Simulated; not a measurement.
# CoW4: one candidate of a structure search, part 2 of 3

Aim: relax a trial structure of CoW4 and see where it ends.

DFT PBE, scalar-relativistic, plane waves, PAW. Earlier steps stand in the parts before.

### 3 A loose first relaxation

File input.yaml:

```yaml
crystal:
  lattice:
    - [2.83463958, 0.0, 0.0]
    - [-1.41731979, 2.45486989, 0.0]
    - [0.0, 0.0, 22.92845414]
  atoms:
    - { symbol: Co, position: [0.33333333, 0.66666667, 0.75], spin: 3.0 }
    - { symbol: Co, position: [0.66666667, 0.33333333, 0.25], spin: -3.0 }
    - { symbol: W, position: [0.33333333, 0.66666667, 0.95] }
    - { symbol: W, position: [0.33333333, 0.66666667, 0.15] }
    - { symbol: W, position: [0.33333333, 0.66666667, 0.35] }
    - { symbol: W, position: [0.33333333, 0.66666667, 0.55] }
    - { symbol: W, position: [0.66666667, 0.33333333, 0.85] }
    - { symbol: W, position: [0.66666667, 0.33333333, 0.05] }
    - { symbol: W, position: [0.66666667, 0.33333333, 0.45] }
    - { symbol: W, position: [0.66666667, 0.33333333, 0.65] }
basis:
  ecutwfc: 420
kpoints:
  mp_grid: { grid: [6, 6, 1] }
hamiltonian:
  xc: pbe
scf:
  occupations: { method: gaussian, width: 0.1 }
  lower_state_search: "off"
output:
  forces: true
  stress: true
  eigenvalues: true
  populations: true
magnetization:
  spin_polarized: true
relax:
  adjacent_minimum: "off"
  f_tol: 0.04
  max_steps: 70
  cell: { stress_tol: 0.4 }
```

The run is started by

```console
> dft run input.yaml --threads 4 --pin off --max-ram 8192MiB --backend cpu --events-out ev --progress --plain --runs-dir out
```

The log of the run:

```text
Warning: RAYON_NUM_THREADS=4 ignored (pool sized by the plan → 4); use --threads N
Engine: dft, x86_64-unknown-linux-gnu
Pseudopotentials: kind: paw
Pseudopotential: Co, paw, valence charge 17, recommended cutoff 420 eV (normal), Co.paw
Pseudopotential: W, paw, valence charge 14, recommended cutoff 420 eV (normal), W.paw
Functional definition: PBE
  parameter kappa = 0.804
  parameter beta = 0.06672455060314922
  exchange = pbe_x(kappa = kappa, mu = beta*pi^2/3)
  correlation = pbe_c(beta = beta)
Crystal: 10 atoms, lattice volume = 159.552 Å³
Basis set: ecut = 420 eV, 3161 PW (Γ), exchange–correlation on 40×40×320 points (8 copies of the dense FFT grid, shifted against one another)
Bands: 92, of which v1, the nominal top of the filled ones, is band 73 counted from 1 (72 counted from 0)
Symmetry: 12 space group operations
Space group: P-6m2 (ITA 187), of the structure as read, at distance tolerance 5.4e-5 Å
Magnetic group: BNS 194.267 (UNI 1497), of the structure as read, at distance tolerance 5.4e-5 Å
k-points: 7 of 36 (time reversal used)
Non-local potential: Co, projectors of the file, l = 0: 3, l = 1: 2, l = 2: 3, l = 3: 1
Non-local potential: W, projectors of the file, l = 0: 3, l = 1: 2, l = 2: 2, l = 3: 1
PAW form: soft (Blöchl's): semilocal exchange-correlation on the pseudo side does not see the compensation charge
PAW one-centre angular grid: Co, 590 points (default); XC on 64 Gauss nodes
PAW one-centre angular grid: W, 590 points (default); XC on 64 Gauss nodes
Initial density: superposition of atomic densities (chi_scale 0.1, normalization cell, long waves 64 % of neutral atoms (reshape's long-wave potential 1.64 eV rms, cloud 2.88 Å wide))
Starting moments: Σ|m| = 6 μB on 2 of 10 sites
Starting magnetic order: antiferromagnet; an inversion exchanges its spin sublattices: spin-degenerate at every k-point
Initial wavefunctions: pseudopotential atomic-orbital guess
Functional: x = pbe(κ = 0.804, μ = 0.2195149727645171), c = pbe(β = 0.06672455060314922)
SCF iter   1: F=—  HF=-93347.576605 eV  |F-HF|=—  |Δ(HF+E_count)|=         —  Δρ=2.09e-1 (↑2.09e-1 ↓2.09e-1)  dr2=5.34e2  dr2_m=2.77e1  M=-0.000 μB ∫|m|=0.683 μB  β_m=0.30  ethr=3.10e-3  ⟨swp⟩=5.1  Hψ=4011  notcnv=0  defer=10
preconditioner: auto → Kerker (q_TF=auto, 2.688 Å⁻¹)  [metal: Δε(μ)=0.045 eV  Ē_g=6.319 eV  σ=0.100 eV  W_gap=0.25  n_scr=48 (ndim 8)  ℏωp=23.9 eV  f_vac=0.000  D(μ)=15.66/eV (n_scr^D=180)]
spin=Collinear: Kerker preconditioning applied to the charge; magnetization (m = ρ↑ − ρ↓) channel mixes plain (no charge-response kernel on spin).
SCF iter   2: F=—  HF=-93332.164687 eV  |F-HF|=—  |Δ(HF+E_count)|=    1.54e1  Δρ=1.33e-1 (↑1.33e-1 ↓1.33e-1)  dr2=6.79e1  dr2_m=6.38e-1  M=-0.000 μB ∫|m|=5.630 μB  β_m=0.30  ethr=3.10e-3  ⟨swp⟩=4.0  Hψ=3136  notcnv=0  defer=144
SCF iter   3: F=—  HF=-93329.301045 eV  |F-HF|=—  |Δ(HF+E_count)|=    2.86e0  Δρ=1.29e-1 (↑1.29e-1 ↓1.29e-1)  dr2=1.45e2  dr2_m=1.63e1  M=0.000 μB ∫|m|=1.905 μB  β_m=0.30  ethr=3.10e-3  ⟨swp⟩=3.0  Hψ=3026  notcnv=0  defer=120
SCF iter   4: F=—  HF=-93329.134553 eV  |F-HF|=—  |Δ(HF+E_count)|=   1.66e-1  Δρ=1.40e-1 (↑1.40e-1 ↓1.40e-1)  dr2=2.08e2  dr2_m=6.10e-1  M=-0.000 μB ∫|m|=7.097 μB  β_m=0.30  ethr=3.10e-3  ⟨swp⟩=3.6  Hψ=2289  notcnv=0  defer=114
SCF iter   5: F=—  HF=-93325.197587 eV  |F-HF|=—  |Δ(HF+E_count)|=    3.94e0  Δρ=7.93e-2 (↑7.93e-2 ↓7.93e-2)  dr2=2.33e1  dr2_m=7.56e0  M=0.000 μB ∫|m|=3.518 μB  β_m=0.30  ethr=3.10e-3  ⟨swp⟩=2.6  Hψ=2622  notcnv=0  defer=124
SCF iter   6: F=—  HF=-93324.743199 eV  |F-HF|=—  |Δ(HF+E_count)|=   4.54e-1  Δρ=5.01e-2 (↑5.01e-2 ↓5.01e-2)  dr2=1.77e0  dr2_m=3.58e0  M=-0.000 μB ∫|m|=4.472 μB  β_m=0.30  ethr=3.10e-3  ⟨swp⟩=1.4  Hψ=1500  notcnv=0  defer=116
SCF iter   7: F=—  HF=-93325.050231 eV  |F-HF|=—  |Δ(HF+E_count)|=   3.07e-1  Δρ=5.64e-2 (↑5.64e-2 ↓5.61e-2)  dr2=7.51e0  dr2_m=3.63e0  M=0.003 μB ∫|m|=3.840 μB  β_m=0.30  ethr=1.21e-3  ⟨swp⟩=2.0  Hψ=1483  notcnv=0  defer=118
SCF iter   8: F=—  HF=-93324.959250 eV  |F-HF|=—  |Δ(HF+E_count)|=   9.10e-2  Δρ=4.58e-2 (↑4.52e-2 ↓4.58e-2)  dr2=3.09e0  dr2_m=2.75e0  M=-0.005 μB ∫|m|=4.169 μB  β_m=0.30  ethr=1.21e-3  ⟨swp⟩=2.0  Hψ=1444  notcnv=0  defer=118
Mixer restart at iter 8: flushing history
spin-set hold released at iteration 8 (the charge has settled, or the pull on large starting moments outlasts its swing): the magnetisation degrees of freedom join the quasi-Newton model from the next iteration; the mixer history was flushed
SCF iter   9: F=—  HF=-93325.150017 eV  |F-HF|=—  |Δ(HF+E_count)|=   1.91e-1  Δρ=2.53e-2 (↑2.53e-2 ↓2.51e-2)  dr2=2.11e0  dr2_m=4.49e-1  M=0.012 μB ∫|m|=4.703 μB  β_m=0.34  ethr=1.21e-3  ⟨swp⟩=2.0  Hψ=1710  notcnv=0  defer=122
SCF iter  10: F=—  HF=-93325.578377 eV  |F-HF|=—  |Δ(HF+E_count)|=   4.28e-1  Δρ=6.92e-2 (↑6.54e-2 ↓6.92e-2)  dr2=2.19e1  dr2_m=3.75e0  M=-0.038 μB ∫|m|=3.149 μB  β_m=0.07  ethr=1.21e-3  ⟨swp⟩=2.4  Hψ=1890  notcnv=0  defer=121  recentre
SCF iter  11: F=—  HF=-93325.175772 eV  |F-HF|=—  |Δ(HF+E_count)|=   4.03e-1  Δρ=1.98e-2 (↑1.98e-2 ↓1.89e-2)  dr2=1.01e-1  dr2_m=5.10e-1  M=0.011 μB ∫|m|=4.213 μB  β_m=0.15  ethr=1.21e-3  ⟨swp⟩=2.0  Hψ=1736  notcnv=0  defer=121
SCF iter  12: F=—  HF=-93325.276329 eV  |F-HF|=—  |Δ(HF+E_count)|=   1.01e-1  Δρ=8.59e-3 (↑8.14e-3 ↓8.59e-3)  dr2=6.13e-2  dr2_m=7.56e-2  M=-0.005 μB ∫|m|=3.716 μB  β_m=0.61  ethr=6.95e-5  ⟨swp⟩=2.1  Hψ=1794  notcnv=0  defer=118
SCF iter  13: F=—  HF=-93325.291416 eV  |F-HF|=—  |Δ(HF+E_count)|=   1.51e-2  Δρ=8.68e-3 (↑8.68e-3 ↓3.31e-3)  dr2=6.30e-1  dr2_m=2.16e-2  M=0.052 μB ∫|m|=3.300 μB  β_m=0.61  ethr=4.20e-5  ⟨swp⟩=2.0  Hψ=2426  notcnv=0  defer=120  recentre
SCF iter  14: F=—  HF=-93325.300793 eV  |F-HF|=—  |Δ(HF+E_count)|=   9.38e-3  Δρ=7.71e-3 (↑7.71e-3 ↓7.31e-3)  dr2=4.61e-1  dr2_m=5.49e-3  M=-0.020 μB ∫|m|=3.146 μB  β_m=0.81  ethr=4.20e-5  ⟨swp⟩=1.9  Hψ=1810  notcnv=0  defer=120
SCF iter  15: F=—  HF=-93325.310016 eV  |F-HF|=—  |Δ(HF+E_count)|=   9.22e-3  Δρ=8.38e-3 (↑8.38e-3 ↓7.76e-3)  dr2=7.70e-1  dr2_m=2.12e-3  M=-0.013 μB ∫|m|=2.821 μB  β_m=0.90  ethr=4.20e-5  ⟨swp⟩=2.0  Hψ=1568  notcnv=0  defer=120
SCF iter  16: F=—  HF=-93325.330129 eV  |F-HF|=—  |Δ(HF+E_count)|=   2.01e-2  Δρ=1.26e-2 (↑1.19e-2 ↓1.26e-2)  dr2=1.60e0  dr2_m=1.76e-3  M=0.007 μB ∫|m|=2.581 μB  β_m=0.19  ethr=4.20e-5  ⟨swp⟩=2.0  Hψ=1503  notcnv=0  defer=122
SCF iter  17: F=—  HF=-93325.305230 eV  |F-HF|=—  |Δ(HF+E_count)|=   2.49e-2  Δρ=4.03e-3 (↑3.68e-3 ↓4.03e-3)  dr2=2.12e-1  dr2_m=3.58e-3  M=-0.011 μB ∫|m|=2.139 μB  β_m=0.15  ethr=4.20e-5  ⟨swp⟩=2.0  Hψ=2147  notcnv=0  defer=122
SCF iter  18: F=—  HF=-93325.302146 eV  |F-HF|=—  |Δ(HF+E_count)|=   3.08e-3  Δρ=2.55e-3 (↑2.55e-3 ↓2.19e-3)  dr2=4.83e-2  dr2_m=3.84e-3  M=-0.009 μB ∫|m|=1.687 μB  β_m=0.35  ethr=4.20e-5  ⟨swp⟩=1.9  Hψ=1514  notcnv=0  defer=123
SCF iter  19: F=—  HF=-93325.307741 eV  |F-HF|=—  |Δ(HF+E_count)|=   5.59e-3  Δρ=2.51e-3 (↑2.51e-3 ↓2.33e-3)  dr2=6.53e-2  dr2_m=2.18e-3  M=0.003 μB ∫|m|=1.952 μB  β_m=0.16  ethr=3.31e-5  ⟨swp⟩=1.7  Hψ=1433  notcnv=0  defer=123
SCF iter  20: F=—  HF=-93325.308615 eV  |F-HF|=—  |Δ(HF+E_count)|=   8.74e-4  Δρ=2.10e-3 (↑2.10e-3 ↓8.20e-4)  dr2=1.77e-2  dr2_m=1.83e-3  M=-0.016 μB ∫|m|=1.577 μB  β_m=0.33  ethr=3.31e-5  ⟨swp⟩=1.9  Hψ=1520  notcnv=0  defer=123
SCF iter  21: F=—  HF=-93325.306775 eV  |F-HF|=—  |Δ(HF+E_count)|=   1.84e-3  Δρ=2.97e-3 (↑2.17e-3 ↓2.97e-3)  dr2=3.10e-2  dr2_m=7.21e-3  M=0.005 μB ∫|m|=1.334 μB  β_m=0.25  ethr=1.22e-5  ⟨swp⟩=2.0  Hψ=1623  notcnv=0  defer=124
SCF iter  22: F=—  HF=-93325.311421 eV  |F-HF|=—  |Δ(HF+E_count)|=   4.65e-3  Δρ=1.13e-3 (↑1.13e-3 ↓9.09e-4)  dr2=1.17e-2  dr2_m=2.14e-4  M=-0.007 μB ∫|m|=1.778 μB  β_m=0.25  ethr=1.22e-5  ⟨swp⟩=2.0  Hψ=1826  notcnv=0  defer=124
SCF iter  23: F=—  HF=-93325.310910 eV  |F-HF|=—  |Δ(HF+E_count)|=   5.11e-4  Δρ=8.97e-4 (↑8.40e-4 ↓8.97e-4)  dr2=7.91e-3  dr2_m=4.11e-4  M=-0.004 μB ∫|m|=1.845 μB  β_m=0.20  ethr=8.00e-6  ⟨swp⟩=1.3  Hψ=1241  notcnv=0  defer=124
SCF iter  24: F=—  HF=-93325.311339 eV  |F-HF|=—  |Δ(HF+E_count)|=   4.29e-4  Δρ=4.93e-4 (↑4.93e-4 ↓4.65e-4)  dr2=2.32e-3  dr2_m=1.34e-4  M=-0.002 μB ∫|m|=1.781 μB  β_m=0.19  ethr=5.42e-6  ⟨swp⟩=1.7  Hψ=1227  notcnv=0  defer=124
SCF iter  25: F=—  HF=-93325.311531 eV  |F-HF|=—  |Δ(HF+E_count)|=   1.93e-4  Δρ=1.25e-4 (↑1.25e-4 ↓6.97e-5)  dr2=9.17e-5  dr2_m=1.01e-5  M=-0.001 μB ∫|m|=1.726 μB  β_m=0.37  ethr=1.59e-6  ⟨swp⟩=2.0  Hψ=1391  notcnv=0  defer=123
SCF iter  26: F=—  HF=-93325.311580 eV  |F-HF|=—  |Δ(HF+E_count)|=   4.89e-5  Δρ=1.32e-4 (↑1.32e-4 ↓6.93e-5)  dr2=1.59e-4  dr2_m=2.45e-6  M=-0.001 μB ∫|m|=1.710 μB  β_m=0.37  ethr=6.28e-8  ⟨swp⟩=2.1  Hψ=1908  notcnv=0  defer=123
SCF iter  27: F=—  HF=-93325.311579 eV  |F-HF|=—  |Δ(HF+E_count)|=   1.63e-6  Δρ=7.25e-5 (↑1.88e-5 ↓7.25e-5)  dr2=2.95e-5  dr2_m=1.59e-6  M=-0.001 μB ∫|m|=1.710 μB  β_m=0.37  ethr=6.28e-8  ⟨swp⟩=1.0  Hψ=1164  notcnv=0  defer=123
SCF iter  28: F=—  HF=-93325.311579 eV  |F-HF|=—  |Δ(HF+E_count)|=   4.56e-7  Δρ=5.59e-5 (↑5.59e-5 ↓2.41e-5)  dr2=2.28e-5  dr2_m=7.51e-7  M=-0.001 μB ∫|m|=1.711 μB  β_m=0.35  ethr=2.02e-8  ⟨swp⟩=1.3  Hψ=1182  notcnv=0  defer=123
SCF iter  29: F=—  HF=-93325.311579 eV  |F-HF|=—  |Δ(HF+E_count)|=   1.57e-7  Δρ=4.39e-5 (↑1.64e-5 ↓4.39e-5)  dr2=1.33e-5  dr2_m=3.52e-7  M=-0.001 μB ∫|m|=1.712 μB  β_m=0.34  ethr=1.57e-8  ⟨swp⟩=1.4  Hψ=1175  notcnv=0  defer=123
SCF iter  30: F=—  HF=-93325.311579 eV  |F-HF|=—  |Δ(HF+E_count)|=   1.00e-7  Δρ=1.59e-5 (↑1.31e-5 ↓1.59e-5)  dr2=2.73e-6  dr2_m=1.56e-7  M=-0.001 μB ∫|m|=1.712 μB  β_m=0.51  ethr=9.10e-9  ⟨swp⟩=1.0  Hψ=1164  notcnv=0  defer=123
SCF iter  31: F=—  HF=-93325.311579 eV  |F-HF|=—  |Δ(HF+E_count)|=   3.78e-8  Δρ=1.99e-5 (↑1.99e-5 ↓1.65e-5)  dr2=4.23e-6  dr2_m=1.56e-7  M=-0.000 μB ∫|m|=1.712 μB  β_m=0.51  ethr=1.87e-9  ⟨swp⟩=1.0  Hψ=1164  notcnv=0  defer=123
SCF iter  32: F=—  HF=-93325.311579 eV  |F-HF|=—  |Δ(HF+E_count)|=   4.54e-8  Δρ=1.96e-5 (↑1.34e-5 ↓1.96e-5)  dr2=3.84e-6  dr2_m=1.88e-8  M=-0.000 μB ∫|m|=1.711 μB  β_m=0.41  ethr=1.87e-9  ⟨swp⟩=1.8  Hψ=1217  notcnv=0  defer=123
SCF iter  33: F=—  HF=-93325.311579 eV  |F-HF|=—  |Δ(HF+E_count)|=   2.69e-8  Δρ=1.10e-5 (↑8.64e-6 ↓1.10e-5)  dr2=1.52e-6  dr2_m=3.45e-9  M=-0.000 μB ∫|m|=1.711 μB  β_m=0.35  ethr=1.87e-9  ⟨swp⟩=1.0  Hψ=1164  notcnv=0  defer=123
SCF iter  34: F=—  HF=-93325.311579 eV  |F-HF|=—  |Δ(HF+E_count)|=   7.28e-9  Δρ=7.00e-6 (↑7.00e-6 ↓4.76e-6)  dr2=4.97e-7  dr2_m=3.08e-9  M=-0.000 μB ∫|m|=1.712 μB  β_m=0.26  ethr=1.04e-9  ⟨swp⟩=1.0  Hψ=1164  notcnv=0  defer=123
SCF iter  35: F=-93325.311579 eV  HF=-93325.311579 eV  |F-HF|=2.35e-8  |Δ(HF+E_count)|=   4.05e-9  Δρ=1.30e-6 (↑1.16e-6 ↓1.30e-6)  dr2=2.53e-8  dr2_m=5.84e-10  M=0.000 μB ∫|m|=1.712 μB  ethr=6.85e-11  ⟨swp⟩=9.1  Hψ=5024  notcnv=0
SCF 1 converged in 35 iterations: F = -93325.311579 eV  dr2 = 2.53e-8
relax step   1: F+E_penalty+E_count = -93325.31157908 eV  Δ(F+E_penalty+E_count) = +0.000e0 eV  max|allowed force component| = 2.438e0 eV/Å  Δτ_max = 0.0000 Å  P = -5.422 GPa  Ω = 159.552 Å³  (35 SCF iters, dr2 threshold 1.00e-7 eV, accepted)
[... 28 lines left out ...]
relax step   2: F+E_penalty+E_count = -93326.75345031 eV  Δ(F+E_penalty+E_count) = -1.442e0 eV  max|allowed force component| = 1.538e0 eV/Å  Δτ_max = 0.1971 Å  P = +0.736 GPa  Ω = 153.512 Å³  energy of the carried Pulay correction = +2.809e-3 eV  (19 SCF iters, dr2 threshold 1.00e-6 eV, accepted)
[... 26 lines left out ...]
relax step   3: F+E_penalty+E_count = -93326.89660819 eV  Δ(F+E_penalty+E_count) = -1.432e-1 eV  max|allowed force component| = 5.164e-1 eV/Å  Δτ_max = 0.0839 Å  P = +3.670 GPa  Ω = 151.825 Å³  energy of the carried Pulay correction = +3.613e-3 eV  (18 SCF iters, dr2 threshold 1.00e-6 eV, accepted)
[... 22 lines left out ...]
relax step   4: F+E_penalty+E_count = -93326.96314678 eV  Δ(F+E_penalty+E_count) = -6.654e-2 eV  max|allowed force component| = 4.280e-2 eV/Å  Δτ_max = 0.0384 Å  P = -0.414 GPa  Ω = 153.909 Å³  energy of the carried Pulay correction = +2.621e-3 eV  (14 SCF iters, dr2 threshold 1.00e-6 eV, accepted)
[... 17 lines left out ...]
relax step   5: F+E_penalty+E_count = -93326.96395167 eV  Δ(F+E_penalty+E_count) = -8.049e-4 eV  max|allowed force component| = 1.077e-3 eV/Å  Δτ_max = 0.0031 Å  P = +0.007 GPa  Ω = 153.681 Å³  energy of the carried Pulay correction = +2.729e-3 eV  (10 SCF iters, dr2 threshold 8.05e-7 eV, accepted)
[... 13 lines left out ...]
relax step   6: F+E_penalty+E_count = -93326.96142737 eV  Δ(F+E_penalty+E_count) = +2.524e-3 eV  max|allowed force component| = 1.085e-3 eV/Å  Δτ_max = 0.0000 Å  P = +0.005 GPa  Ω = 153.681 Å³  stress off target by 7.35e-3 GPa  SCF on the basis re-selected at this cell (its energy is not comparable with the rows above)  (7 SCF iters)
basis re-selected at this cell: Δ(F+E_penalty+E_count) = +2.524e-3 eV, ΔP = -0.002 GPa vs the last step (what re-selecting the basis moved, of the pressure what is left beyond the Pulay correction that the steps carried, after the strain that the cell walked since its last selection, with what the two solves' SCF thresholds leave and, on support functions, any second-order correction that the steps lacked; it is no measure of the basis error at this ecutwfc). This SCF's stress stands 7.35e-3 GPa from its target on what of the cell is left free (relax.cell.stress_tol is 4.00e-1 GPa) and its largest allowed force component is 1.09e-3 eV/Å (relax.f_tol is 4.00e-2 eV/Å): within both
SCF converged after 7 iterations
Magnetization: -0.0000 μB (73.0000 up, 73.0000 down)
Absolute magnetization: 0.6147 μB (∫|ρ↑−ρ↓|, with the PAW one-centre terms)
Spin contamination: 0.1438 ħ² per cell (⟨S²⟩ above its minimum at these occupations)
Per-site moments (μB) at R_I (Å): [(0.2344488805252542, 1.0818787951078712), (-0.2344511253805182, 1.0818770025043887), (-0.00853674849172481, 1.1413230396296414), (-0.0007519236520414886, 1.0818770025043887), (-0.0007519236520413931, 1.081877002504389), (-0.008536748491724653, 1.1413230396296414), (0.0007517811192525042, 1.081878795107874), (0.008536855385321198, 1.1413230396296414), (0.008536855385321293, 1.1413230396296414), (0.0007517811192525487, 1.0818787951078712)]
Free energy (F): -93326.961427 eV
Harris-Foulkes:  -93326.961427 eV  (|F-HF|=1.12e-9)
Internal energy: -93326.915493 eV  (E = F + TS)
E sigma→0 (E₀):  -93326.938460 eV
Entropy (-TS):   -0.045934 eV (-4.593 meV/atom)
Fermi energy:    20.810219 eV
--- Per-component energies (eV) ---
  E_band       = -1204.705123
  E_kinetic    = 4503.174034
  E_local      = -13003.196612  (includes V_loc(G=0)·N_el)
  E_nonlocal   = 911.703032
  E_hartree    = 5337.450655
  E_xc         = -2450.489713
  E_vxc        = -2316.745803  (∫ρ·V_xc dr)
  E_paw        = -71528.463486  (= ΣΔE_a)
  E_vpaw       = -1974.543954  (= ΣTr[D̂ρ^β])
  E_aug_tail   = -0.000324  (compensation charges beyond the density's cutoff)
  E_ewald      = -17097.093080
  E_smearing   = -0.045934  (= −TS)
  E_closure    = -0.000000  (closes the sum)
  Σ components = -93326.961427   (vs F -93326.961427, Δ=0.00e0)
--- Forces (eV/Å), atoms counted from 1 ---
  atom   1  Co     0.00000000     0.00000000    -0.00000000
  atom   2  Co     0.00000000    -0.00000000     0.00000000
  atom   3  W      0.00000000    -0.00000000     0.00108529
  atom   4  W     -0.00000000    -0.00000000    -0.00089968
  atom   5  W     -0.00000000    -0.00000000     0.00089968
  atom   6  W      0.00000000    -0.00000000    -0.00108529
  atom   7  W      0.00000000     0.00000000     0.00083839
  atom   8  W      0.00000000     0.00000000    -0.00106921
  atom   9  W      0.00000000     0.00000000     0.00106921
  atom  10  W      0.00000000     0.00000000    -0.00083839
  max |Σ_I F_I| component: 5.55e-17 eV/Å
--- Stress (GPa, compression-positive) ---
        0.007347       0.000000      -0.000000
        0.000000       0.007347      -0.000000
       -0.000000      -0.000000       0.001308
  P = ⅓ Tr σ = 0.0053 GPa (0.053 kbar)
--- Band table (eV; the first three rows and the last of 14) ---
  k-point 0 ↑: bands = ["-74.0823", "-73.8024", "-52.8909", "-52.8909", "-52.8593", "-52.8593", "-52.7978", "-52.7976", "-52.7958", "-52.7956", "-37.4280", "-37.2842", "-37.2842", "-37.2728", "-36.9508", "-36.9508", "-17.5597", "-17.5569", "-17.3213", "-17.3133", "-17.0298", "-17.0199", "-16.8310", "-16.8264", "-16.5280", "-16.5280", "-16.5280", "-16.5280", "-16.4900", "-16.4900", "-16.4900", "-16.4900", "-16.4377", "-16.4377", "-16.4376", "-16.4376", "-16.4323", "-16.4323", "-16.4322", "-16.4322", "11.8447", "12.1484", "12.3435", "13.1248", "13.4521", "14.2139", "14.5740", "14.7914", "15.7766", "15.7997", "18.7697", "18.8110", "18.8351", "18.8780", "19.2549", "19.2549", "19.2877", "19.4021", "19.4021", "19.5238", "19.5238", "19.5290", "19.5290", "19.5402", "19.6631", "19.7735", "20.3777", "20.3777", "20.4239", "20.4239", "20.4489", "20.4489", "20.6702", "20.6702", "20.6796", "20.6796", "20.8796", "20.8813", "20.8813", "21.0995", "21.0995", "21.1567", "21.1567", "21.3358", "23.1999", "23.1999", "23.2902", "23.2902", "23.9384", "23.9384", "24.0326", "24.0326"]
[... 3 lines left out ...]
--- Relaxed structure (5 steps of the walk, 5 accepted, 1 SCFs on fresh bases) ---
  F+E_penalty+E_count = -93326.96142737 eV   max|allowed force component| = 1.085e-3 eV/Å   (the final SCF, on the basis selected at the relaxed cell)
  cell:  # Å, volume = 153.6809 Å³
    - [2.766843732435494, 0.0, 0.0]
    - [-1.383421866217747, 2.396156960590892, 0.0]
    - [0.0, 0.0, 23.180345338955703]
  atoms:
    - { symbol: Co, position: [0.33333333333333326, 0.6666666666666665, 0.75] }
    - { symbol: Co, position: [0.6666666666666665, 0.3333333333333333, 0.25] }
    - { symbol: W, position: [0.33333333333333326, 0.6666666666666665, 0.9463068000623829] }
    - { symbol: W, position: [0.33333333333333326, 0.6666666666666665, 0.1602634607109583] }
    - { symbol: W, position: [0.33333333333333326, 0.6666666666666665, 0.33973653928904174] }
    - { symbol: W, position: [0.33333333333333326, 0.6666666666666665, 0.5536931999376171] }
    - { symbol: W, position: [0.6666666666666665, 0.3333333333333333, 0.8397367756658625] }
    - { symbol: W, position: [0.6666666666666665, 0.3333333333333333, 0.053693357864032044] }
    - { symbol: W, position: [0.6666666666666665, 0.3333333333333333, 0.44630664213596805] }
    - { symbol: W, position: [0.6666666666666665, 0.3333333333333333, 0.6602632243341379] }
--- Löwdin populations: 10 sites ---
  site symbol       q [e]    m [muB]
     0     Co     16.7327     0.2318
     1     Co     16.7327    -0.2318
     2      W     13.8554    -0.0143
     3      W     13.9283    -0.0034
     4      W     13.9283    -0.0034
     5      W     13.8554    -0.0143
     6      W     13.9283     0.0034
     7      W     13.8554     0.0143
     8      W     13.8554     0.0143
     9      W     13.9283     0.0034
  spilling = 0.009587 (of n_electrons = 146.000000)
```

It took 4.8 min on 4 threads of Intel Xeon at 2.50GHz (Skylake/Cascade Lake), shared host; peak memory 0.74 GiB.

Step by step:

```csv
step,energy from step 1 (eV/cell),largest force component (eV/Å),pressure (GPa),volume (Å³)
1,0.0000,2.4385,-5.42,159.55
2,-1.4419,1.5384,0.74,153.51
3,-1.5850,0.5164,3.67,151.83
4,-1.6516,0.0428,-0.41,153.91
5,-1.6524,0.0011,0.01,153.68
6,-1.6498,0.0011,0.01,153.68
```

Step 1 is the start. Step 6 repeats the geometry before it on a plane-wave basis chosen anew for that cell, so its energy need not be comparable with the rows above.

|  | before | after | change |
| --- | --- | --- | --- |
| a (Å) | 2.835 | 2.767 | -2.4 % |
| b (Å) | 2.835 | 2.767 | -2.4 % |
| c (Å) | 22.928 | 23.180 | +1.1 % |
| volume (Å³/atom) | 15.96 | 15.37 | -3.7 % |
| shortest distance (Å) | 2.817 | 2.623 | -6.9 % |
| space group (0.01 Å) | P6_3/mmc | P6_3/mmc | same |

Site by site:

```csv
atom,moment in the atom's sphere (μB),Löwdin electrons
Co1,0.23,16.73
Co2,-0.23,16.73
W3,-0.01,13.86
W4,0.00,13.93
W5,0.00,13.93
W6,-0.01,13.86
W7,0.00,13.93
W8,0.01,13.86
W9,0.01,13.86
W10,0.00,13.93
```

The Löwdin counts miss 1.40 of the 146 electrons, which the atomic orbitals do not span, so they are no charges.

(Continued in part 3 of 3.)
